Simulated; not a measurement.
# SrAg2Sn2: structure and electronic properties, part 3 of 3

This session takes SrAg2Sn2 and sets out to find the equilibrium cell and compute bands, density of states and charges.

DFT r2SCAN, scalar-relativistic, plane waves, PAW.

### Step 4. The same system, input altered

input.yaml reads:

```yaml
crystal:
  lattice:
    - [-2.3475037277, 2.3475037277, 5.8197420633]
    - [2.3475037277, -2.3475037277, 5.8197420633]
    - [2.3475037277, 2.3475037277, -5.8197420633]
  atoms:
    - { symbol: Sr, position: [0.0, 0.0, 0.0] }
    - { symbol: Ag, position: [0.75, 0.25, 0.5] }
    - { symbol: Ag, position: [0.25, 0.75, 0.5] }
    - { symbol: Sn, position: [0.3789262901, 0.3789262901, 0.0] }
    - { symbol: Sn, position: [0.6210737099, 0.6210737099, 0.0] }
basis:
  ecutwfc: 500
kpoints:
  mp_grid: { grid: [12, 12, 12] }
hamiltonian:
  xc: r2scan
scf:
  occupations: { method: gaussian, width: 0.1 }
  mixing: { algorithm: broyden, beta: 1.0, ndim: 1, preconditioner: none }
  max_iter: 100
output:
  forces: true
  eigenvalues: true
  stress: true
```

The run is started by

```bash
dft run input.yaml --threads 1 --pin off --max-ram 2560MiB --backend cpu --events-out ev --progress --plain --runs-dir out
```

Output:

```text
Warning: RAYON_NUM_THREADS=1 ignored (pool sized by the plan → 1); use --threads N
basis.fft_grid_basis auto: the FFT boxes are laid along the combinations [[1, 0, 1], [0, 1, 1], [0, 0, 1]] of the cell's own vectors, 4.695, 4.695 and 6.700 Å long. The dense box has 36×36×50 points. Along the cell's own vectors, as sized, it would have 50×50×50, 1.93 times as many. Of the 16 symmetry operations that the crystal satisfies within crystal.symmetry.tolerance (time reversal apart; of a slab, those that keep its plane) the dense box along the cell's own vectors carries 16, and the one as laid loses 12 of those. basis.fft_grid_basis: typed keeps the cell's own vectors: state it where this run's energies or levels are differenced outside the engine with another run's, or held beside a run that keeps those vectors.
Engine: dft, aarch64-unknown-linux-gnu
Pseudopotentials: kind: paw
Pseudopotential: Sr, paw, valence charge 10, recommended cutoff 500 eV (meta_gga), Sr.paw
Pseudopotential: Ag, paw, valence charge 19, recommended cutoff 500 eV (meta_gga), Ag.paw
Pseudopotential: Sn, paw, valence charge 14, recommended cutoff 500 eV (meta_gga), Sn.paw
Functional definition: r2SCAN
  parameter k0 = 0.174
  parameter k1 = 0.065
  parameter a1 = 4.9479
  exchange = r2scan_x(k0 = k0, k1 = k1, a1 = a1)
  correlation = r2scan_c
Crystal: 5 atoms, lattice volume = 128.285 Å³
Basis set: ecut = 500 eV, 3261 PW (Γ), FFT grids on a1+a3, a2+a3, a3, exchange–correlation on 144×144×200 points (64 copies of the dense FFT grid, shifted against one another)
Bands: 46, of which v1, the nominal top of the filled ones, is band 38 counted from 1 (37 counted from 0)
Symmetry: 16 space group operations
Space group: I4/mmm (ITA 139), of the structure as read, at distance tolerance 5.0e-5 Å
k-points: 163 of 1728
Non-local potential: Sr, projectors of the file, l = 0: 3, l = 1: 2, l = 2: 2
Non-local potential: Ag, projectors of the file, l = 0: 3, l = 1: 2, l = 2: 2, l = 3: 1
Non-local potential: Sn, projectors of the file, l = 0: 2, l = 1: 2, l = 2: 2, l = 3: 2
PAW form: soft (Blöchl's): semilocal exchange-correlation on the pseudo side does not see the compensation charge
PAW frozen core: Sr, regenerated for the run's functional (the file was generated under x = pbe(κ = 0.804, μ = 0.2195149727645171), c = pbe(β = 0.06672455060314922))
PAW frozen core: Ag, regenerated for the run's functional (the file was generated under x = pbe(κ = 0.804, μ = 0.2195149727645171), c = pbe(β = 0.06672455060314922))
PAW frozen core: Sn, regenerated for the run's functional (the file was generated under x = pbe(κ = 0.804, μ = 0.2195149727645171), c = pbe(β = 0.06672455060314922))
PAW one-centre angular grid: Sr, 302 points (default); XC on 160 Gauss nodes
PAW one-centre angular grid: Ag, 590 points (default); XC on 160 Gauss nodes
PAW one-centre angular grid: Sn, 590 points (default); XC on 249 of its mesh's 2787 points in the sphere
Initial density: superposition of atomic densities (neutral atoms: chi_scale 0, normalization atom), corrected by the library's trained network
Initial wavefunctions: pseudopotential atomic-orbital guess
Functional: x = r2scan, c = r2scan; τ floored in thin density (d = 2e-4 eV/Å³)
SCF iter   1: F=—  HF=-30842.155184 eV  |F-HF|=—  |Δ(HF+E_count)|=         —  Δρ=6.47e-3  dr2=7.17e-2  dr2_τ=9.80e-3  ethr=1.77e-3  ⟨swp⟩=8.7  Hψ=34255  notcnv=0  defer=69
SCF iter   2: F=—  HF=-30842.299031 eV  |F-HF|=—  |Δ(HF+E_count)|=   1.44e-1  Δρ=1.43e-2  dr2=4.21e-1  dr2_τ=1.37e-2  ethr=9.43e-5  ⟨swp⟩=3.0  Hψ=16623  notcnv=0  defer=430  κ⁻¹=1.0e0(r=1)
SCF iter   3: F=—  HF=-30842.200038 eV  |F-HF|=—  |Δ(HF+E_count)|=   9.90e-2  Δρ=1.86e-3  dr2=9.66e-3  dr2_τ=2.47e-4  ethr=9.43e-5  ⟨swp⟩=3.0  Hψ=15061  notcnv=0  defer=430  κ⁻¹=1.0e0(r=1)
SCF iter   4: F=—  HF=-30842.200195 eV  |F-HF|=—  |Δ(HF+E_count)|=   1.57e-4  Δρ=1.51e-3  dr2=7.67e-3  dr2_τ=1.67e-4  ethr=1.27e-5  ⟨swp⟩=2.0  Hψ=13887  notcnv=0  defer=430  κ⁻¹=1.0e0(r=1)
SCF iter   5: F=—  HF=-30842.198475 eV  |F-HF|=—  |Δ(HF+E_count)|=   1.72e-3  Δρ=1.78e-3  dr2=4.81e-3  dr2_τ=1.90e-4  ethr=1.01e-5  ⟨swp⟩=2.0  Hψ=11787  notcnv=0  defer=430  κ⁻¹=1.0e0(r=1)
SCF iter   6: F=—  HF=-30842.202623 eV  |F-HF|=—  |Δ(HF+E_count)|=   4.15e-3  Δρ=2.99e-3  dr2=2.18e-2  dr2_τ=5.64e-4  ethr=6.32e-6  ⟨swp⟩=2.8  Hψ=13625  notcnv=0  defer=430  κ⁻¹=1.0e0(r=1)
SCF iter   7: F=—  HF=-30842.197752 eV  |F-HF|=—  |Δ(HF+E_count)|=   4.87e-3  Δρ=7.92e-4  dr2=1.50e-3  dr2_τ=2.89e-5  ethr=6.32e-6  ⟨swp⟩=2.4  Hψ=12625  notcnv=0  defer=424  κ⁻¹=1.0e0(r=1)
SCF iter   8: F=—  HF=-30842.198358 eV  |F-HF|=—  |Δ(HF+E_count)|=   6.06e-4  Δρ=1.64e-3  dr2=3.61e-3  dr2_τ=1.50e-4  ethr=1.97e-6  ⟨swp⟩=2.0  Hψ=14306  notcnv=0  defer=422  κ⁻¹=1.0e0(r=1)
SCF iter   9: F=—  HF=-30842.197715 eV  |F-HF|=—  |Δ(HF+E_count)|=   6.43e-4  Δρ=8.59e-4  dr2=1.98e-3  dr2_τ=4.57e-5  ethr=1.97e-6  ⟨swp⟩=2.0  Hψ=13229  notcnv=0  defer=422  κ⁻¹=1.0e0(r=1)
SCF iter  10: F=—  HF=-30842.198190 eV  |F-HF|=—  |Δ(HF+E_count)|=   4.75e-4  Δρ=7.94e-4  dr2=3.47e-3  dr2_τ=3.06e-5  ethr=1.97e-6  ⟨swp⟩=2.8  Hψ=12126  notcnv=0  defer=422  κ⁻¹=1.0e0(r=1)
[... 27 lines left out ...]
SCF iter  38: F=-30842.197133 eV  HF=-30842.197254 eV  |F-HF|=1.20e-4  |Δ(HF+E_count)|=   2.36e-5  Δρ=1.81e-4  dr2=1.29e-4  dr2_τ=2.19e-6  ethr=4.33e-8  ⟨swp⟩=2.7  Hψ=13439  notcnv=0  defer=422  κ⁻¹=1.0e0(r=1)
SCF iter  39: F=-30842.197214 eV  HF=-30842.197226 eV  |F-HF|=1.19e-5  |Δ(HF+E_count)|=   2.77e-5  Δρ=9.28e-5  dr2=1.35e-5  dr2_τ=4.45e-7  ethr=4.33e-8  ⟨swp⟩=2.3  Hψ=12074  notcnv=0  defer=422  κ⁻¹=1.0e0(r=1)
SCF iter  40: F=-30842.197187 eV  HF=-30842.197236 eV  |F-HF|=4.93e-5  |Δ(HF+E_count)|=   1.05e-5  Δρ=2.01e-4  dr2=5.31e-5  dr2_τ=2.35e-6  ethr=1.77e-8  ⟨swp⟩=2.2  Hψ=13447  notcnv=0  defer=422  κ⁻¹=1.0e0(r=1)
SCF iter  41: F=-30842.197211 eV  HF=-30842.197226 eV  |F-HF|=1.53e-5  |Δ(HF+E_count)|=   1.06e-5  Δρ=5.95e-5  dr2=1.66e-5  dr2_τ=2.28e-7  ethr=1.77e-8  ⟨swp⟩=2.2  Hψ=13303  notcnv=0  defer=422  κ⁻¹=1.0e0(r=1)
SCF iter  42: F=-30842.197207 eV  HF=-30842.197229 eV  |F-HF|=2.26e-5  |Δ(HF+E_count)|=   3.51e-6  Δρ=7.89e-5  dr2=2.57e-5  dr2_τ=2.88e-7  ethr=1.77e-8  ⟨swp⟩=2.7  Hψ=12302  notcnv=0  defer=422  κ⁻¹=1.0e0(r=1)
SCF iter  43: F=-30842.197214 eV  HF=-30842.197225 eV  |F-HF|=1.03e-5  |Δ(HF+E_count)|=   4.78e-6  Δρ=8.86e-5  dr2=1.10e-5  dr2_τ=4.56e-7  ethr=1.77e-8  ⟨swp⟩=2.0  Hψ=12930  notcnv=0  defer=422  κ⁻¹=1.0e0(r=1)
SCF iter  44: F=-30842.197177 eV  HF=-30842.197237 eV  |F-HF|=6.01e-5  |Δ(HF+E_count)|=   1.25e-5  Δρ=1.58e-4  dr2=6.39e-5  dr2_τ=1.64e-6  ethr=1.45e-8  ⟨swp⟩=2.9  Hψ=13742  notcnv=0  defer=422  κ⁻¹=1.0e0(r=1)
SCF iter  45: F=-30842.197219 eV  HF=-30842.197223 eV  |F-HF|=4.54e-6  |Δ(HF+E_count)|=   1.37e-5  Δρ=4.51e-5  dr2=5.22e-6  dr2_τ=9.57e-8  ethr=1.45e-8  ⟨swp⟩=2.7  Hψ=12467  notcnv=0  defer=422  κ⁻¹=1.0e0(r=1)
SCF iter  46: F=-30842.197214 eV  HF=-30842.197226 eV  |F-HF|=1.17e-5  |Δ(HF+E_count)|=   2.39e-6  Δρ=9.89e-5  dr2=1.31e-5  dr2_τ=5.36e-7  ethr=6.87e-9  ⟨swp⟩=2.3  Hψ=13545  notcnv=0  defer=422  κ⁻¹=1.0e0(r=1)
SCF iter  47: F=-30842.197217 eV  HF=-30842.197223 eV  |F-HF|=6.83e-6  |Δ(HF+E_count)|=   2.28e-6  Δρ=5.02e-5  dr2=7.27e-6  dr2_τ=1.63e-7  ethr=6.87e-9  ⟨swp⟩=2.0  Hψ=13353  notcnv=0  defer=422  κ⁻¹=1.0e0(r=1)
```

Run time: 6.7 min. Hardware: 1 thread of Arm Neoverse V2, shared host.

Convergence of the two runs. The quantity is the density residual dr2, in eV.

```tsv
cycle	this run	step 3
1	0.0717	0.0738
5	0.00481	2.8e-5
9	0.00198	-
14	0.00111	-
18	0.00154	-
22	0.0015	-
26	3.2e-4	-
30	1.3e-4	-
34	2.2e-4	-
39	1.3e-5	-
43	1.1e-5	-
47	7.3e-6	-
```

### Step 5. Why it ended so

The time limit ended the SCF at cycle 47, unconverged. Nothing that it prints is a result.

The suspect setting: scf.mixing.algorithm is broyden; scf.mixing.beta is 1.0; scf.mixing.ndim is 1; scf.mixing.preconditioner is none. The mixing takes too much of each new density and keeps too little history, so the charge overshoots from one cycle to the next. Several mixing settings were changed at once, so this run can't tell how much each is to blame.

The cure: delete scf.mixing.algorithm, scf.mixing.beta, scf.mixing.ndim and scf.mixing.preconditioner (the default then holds).

### Step 6. Static run: bands, density of states and charges

input.yaml reads:

```yaml
crystal:
  lattice:
    - [-2.3475037277, 2.3475037277, 5.8197420633]
    - [2.3475037277, -2.3475037277, 5.8197420633]
    - [2.3475037277, 2.3475037277, -5.8197420633]
  atoms:
    - { symbol: Sr, position: [0.0, 0.0, 0.0] }
    - { symbol: Ag, position: [0.75, 0.25, 0.5] }
    - { symbol: Ag, position: [0.25, 0.75, 0.5] }
    - { symbol: Sn, position: [0.3789262901, 0.3789262901, 0.0] }
    - { symbol: Sn, position: [0.6210737099, 0.6210737099, 0.0] }
basis:
  ecutwfc: 500
kpoints:
  mp_grid: { grid: [12, 12, 12] }
  band_path:
    path:
      - [[0.0, 0.0, 0.0], [0.0, 0.0, 0.5], [0.25, 0.25, 0.25], [0.0, 0.5, 0.0], [0.0, 0.0, 0.0], [0.5, 0.5, -0.5], [0.29067664, 0.70932336, -0.29067664]]
      - [[-0.29067664, 0.29067664, 0.29067664], [0.0, 0.0, 0.0]]
      - [[0.0, 0.0, 0.5], [-0.08135329, 0.08135329, 0.5]]
      - [[0.5, 0.5, -0.08135329], [0.5, 0.5, -0.5]]
    npoints: 14
hamiltonian:
  xc: r2scan
scf:
  occupations: { method: gaussian, width: 0.1 }
  n_extra_bands: 12
output:
  forces: true
  stress: true
  eigenvalues: true
  populations: true
  dos: { projected: true, de: 0.02, nscf_kmesh: { grid: [18, 18, 18] } }
  bader: true
  write_density: true
  write_potential: true
  elf: true
  volumetric_format: npy
```

The run is started by

```bash
dft run input.yaml --threads 1 --pin off --max-ram 2560MiB --backend cpu --events-out ev --progress --plain --runs-dir out
```

Output:

```text
Warning: RAYON_NUM_THREADS=1 ignored (pool sized by the plan → 1); use --threads N
scf.n_extra_bands = 12 over 38 filled bands (N_el = 76.0): the run solves 50 bands
[... 11 set-up lines as earlier in the session ...]
Crystal: 5 atoms, lattice volume = 128.285 Å³
Basis set: ecut = 500 eV, 3261 PW (Γ), exchange–correlation on 200×200×200 points (64 copies of the dense FFT grid, shifted against one another)
Bands: 50, of which v1, the nominal top of the filled ones, is band 38 counted from 1 (37 counted from 0)
[... 2 set-up lines as earlier in the session ...]
k-points: 163 of 1728
[... 13 set-up lines as earlier in the session ...]
SCF iter   1: F=—  HF=-30842.155075 eV  |F-HF|=—  |Δ(HF+E_count)|=         —  Δρ=6.49e-3  dr2=7.38e-2  dr2_τ=9.78e-3  ethr=1.77e-3  ⟨swp⟩=8.6  Hψ=38687  notcnv=0  defer=187
preconditioner: auto → Kerker (q_TF=auto, 2.500 Å⁻¹)  [metal: Δε(μ)=0.016 eV  Ē_g=16.821 eV  σ=0.100 eV  W_gap=0.09  n_scr=32 (ndim 8)  ℏωp=25.0 eV  f_vac=0.000  D(μ)=1.43/eV (n_scr^D=2)]
SCF iter   2: F=—  HF=-30842.200243 eV  |F-HF|=—  |Δ(HF+E_count)|=   4.52e-2  Δρ=3.27e-3  dr2=1.70e-2  dr2_τ=1.06e-3  ethr=9.72e-5  ⟨swp⟩=2.0  Hψ=13232  notcnv=0  defer=779
SCF iter   3: F=—  HF=-30842.198664 eV  |F-HF|=—  |Δ(HF+E_count)|=   1.58e-3  Δρ=1.32e-3  dr2=5.95e-3  dr2_τ=8.12e-5  ethr=2.23e-5  ⟨swp⟩=1.5  Hψ=7524  notcnv=0  defer=779
SCF iter   4: F=—  HF=-30842.197481 eV  |F-HF|=—  |Δ(HF+E_count)|=   1.18e-3  Δρ=5.03e-4  dr2=8.04e-4  dr2_τ=1.02e-5  ethr=7.83e-6  ⟨swp⟩=2.1  Hψ=9184  notcnv=0  defer=779
SCF iter   5: F=—  HF=-30842.197322 eV  |F-HF|=—  |Δ(HF+E_count)|=   1.60e-4  Δρ=1.48e-4  dr2=2.51e-5  dr2_τ=2.41e-6  ethr=1.06e-6  ⟨swp⟩=2.0  Hψ=10477  notcnv=0  defer=779
SCF iter   6: F=—  HF=-30842.197220 eV  |F-HF|=—  |Δ(HF+E_count)|=   1.02e-4  Δρ=4.88e-5  dr2=3.32e-6  dr2_τ=1.08e-7  ethr=3.30e-8  ⟨swp⟩=2.0  Hψ=12409  notcnv=0  defer=779
SCF iter   7: F=—  HF=-30842.197221 eV  |F-HF|=—  |Δ(HF+E_count)|=   1.71e-6  Δρ=1.70e-5  dr2=5.77e-7  dr2_τ=1.80e-8  ethr=4.36e-9  ⟨swp⟩=2.1  Hψ=11742  notcnv=0  defer=779
SCF iter   8: F=-30842.197222 eV  HF=-30842.197222 eV  |F-HF|=3.29e-9  |Δ(HF+E_count)|=   2.75e-7  Δρ=4.34e-6  dr2=3.78e-8  dr2_τ=1.82e-9  ethr=1.32e-10  ⟨swp⟩=15.3  Hψ=70625  notcnv=0
SCF 1 converged in 8 iterations: F = -30842.197222 eV  dr2 = 3.78e-8
NSCF: frozen V_eff on 130 k-points
NSCF: frozen V_eff on 480 k-points
```

Run time: 7.8 min. Hardware: 1 thread of Arm Neoverse V2, shared host.

Time ran out before the run ended; nothing from it is used below.

### Step 7. Results

What follows sums up all 3 parts. Changes of volume or cell count from the first structure of part 1.

```
                                                                                                       quantity                                                                       value
                                                                                    relaxed cell (conventional)  a = 4.695 Å, b = 4.695 Å, c = 11.639 Å, α = 90.00°, β = 90.00°, γ = 90.00°
                                                                                           space group (0.01 Å)                                                            I4/mmm (No. 139)
                                                                                                         volume                                                               25.66 Å³/atom
                                        formation energy (elements from runs with the same settings, not shown)                                                               -0.38 eV/atom
step 4, run with mixing.algorithm broyden, mixing.beta 1.0, mixing.ndim 1, preconditioner none (against step 3)                                                  out of time, 47 SCF cycles
```

The volume hardly moved (+0.3 %).
